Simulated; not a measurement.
Runs of the program on YbH3. It takes space group Fm-3m (No. 225, cubic). Conventional cell: a = 5.210 Å, b = 5.210 Å, c = 5.210 Å, α = 90.00°, β = 90.00°, γ = 90.00°. Yb (site symmetry m-3m) has 8 H at 2.26 Å as nearest neighbours. Around H (site symmetry m-3m) lie 8 H at 2.26 Å. H (site symmetry -43m) is surrounded by 4 Yb at 2.26 Å and 4 H at 2.26 Å. The cell comes from a database or a generator and needn't be the stable form of this composition.

```csv
task,level,U,smearing,hubbard projectors,double counting,gap on the mesh (eV),pressure (GPa),moment (μB)
projected density of states,PBE,-,fermi-dirac 0.05 eV,-,-,none,-5.4,0.17
projected density of states,PBE+U,Yb f U = 2 eV,fermi-dirac 0.05 eV,ortho-atomic (the default),fll (the default),none,-4.3,(b)
single point,PBE,-,gaussian 0.05 eV,-,-,none,-5.4,(c)
projected density of states,PBE+U,Yb f U = 5 eV,fermi-dirac 0.05 eV,ortho-atomic (the default),fll (the default),none,-3.2,0.36
projected density of states,PBE+U,Yb f U = 8 eV,fermi-dirac 0.05 eV,ortho-atomic (the default),fll (the default),none,-0.9,0.00
projected density of states,PBE+U,Yb f U = 3 eV,fermi-dirac 0.05 eV,ortho-atomic (the default),fll (the default),none,-3.9,0.35
projected density of states,PBE+U,Yb f U = 6 eV,fermi-dirac 0.05 eV,ortho-atomic (the default),fll (the default),none,-2.1,0.00
single point,PBEsol,-,gaussian 0.1 eV,-,-,none,(a),0.00
projected density of states,PBE+U,Yb f U = 4 eV,fermi-dirac 0.05 eV,ortho-atomic (the default),fll (the default),none,-3.6,0.36
projected density of states,PBE+U,Yb f U = 1 eV,fermi-dirac 0.05 eV,ortho-atomic (the default),fll (the default),none,-4.9,0.15
single point,PBE,-,fermi-dirac 0.05 eV,-,-,none,-5.4,0.17
```

Alike in all rows: potentials or basis built-in PAW; spin collinear, ferromagnetic start; cell as given; k mesh 9 × 9 × 9; cutoff (eV) 420.

**Question.** Fill in the values left out.

**Answer.** (a) -8.9; (b) 0.33; (c) 0.20.

Caveats: spin-orbit coupling is left out, which moves the levels of the heavy elements; the magnetic or orbital state may not be the lowest (some runs); without U or exact exchange the f levels are misplaced, which can close gaps and shift moments and volumes (some runs); the PAW data sets come from PBE, with cores solved anew for the run's functional, which leaves a small shift of forces and pressure (some runs).

A k mesh can miss the band edges, and the runs leave out spin-orbit coupling on Yb.

A gap of «none» marks a metal or a gap under the smearing width.

Not every run made on this cell is shown here.

Time and hardware: 11 timed runs behind this (inputs of 4 atoms) needed 3.5 to 54 s of wall time each (median 31 s), on 1 to 2 threads of Arm Neoverse V2 or Intel Xeon at 2.3 GHz. Of these: PBE single point (2 runs), 3.5 to 5.7 s each on 1 to 2 threads; PBEsol single point, 6 s on one thread. Launch command of the longest: `dft run input.yaml --threads 2 --pin off --max-ram 5632MiB --backend cpu --events-out ev --progress --plain --runs-dir out`. The times give a sense of scale, and aren't a controlled comparison. The hosts were shared with other jobs. The program was a development build.
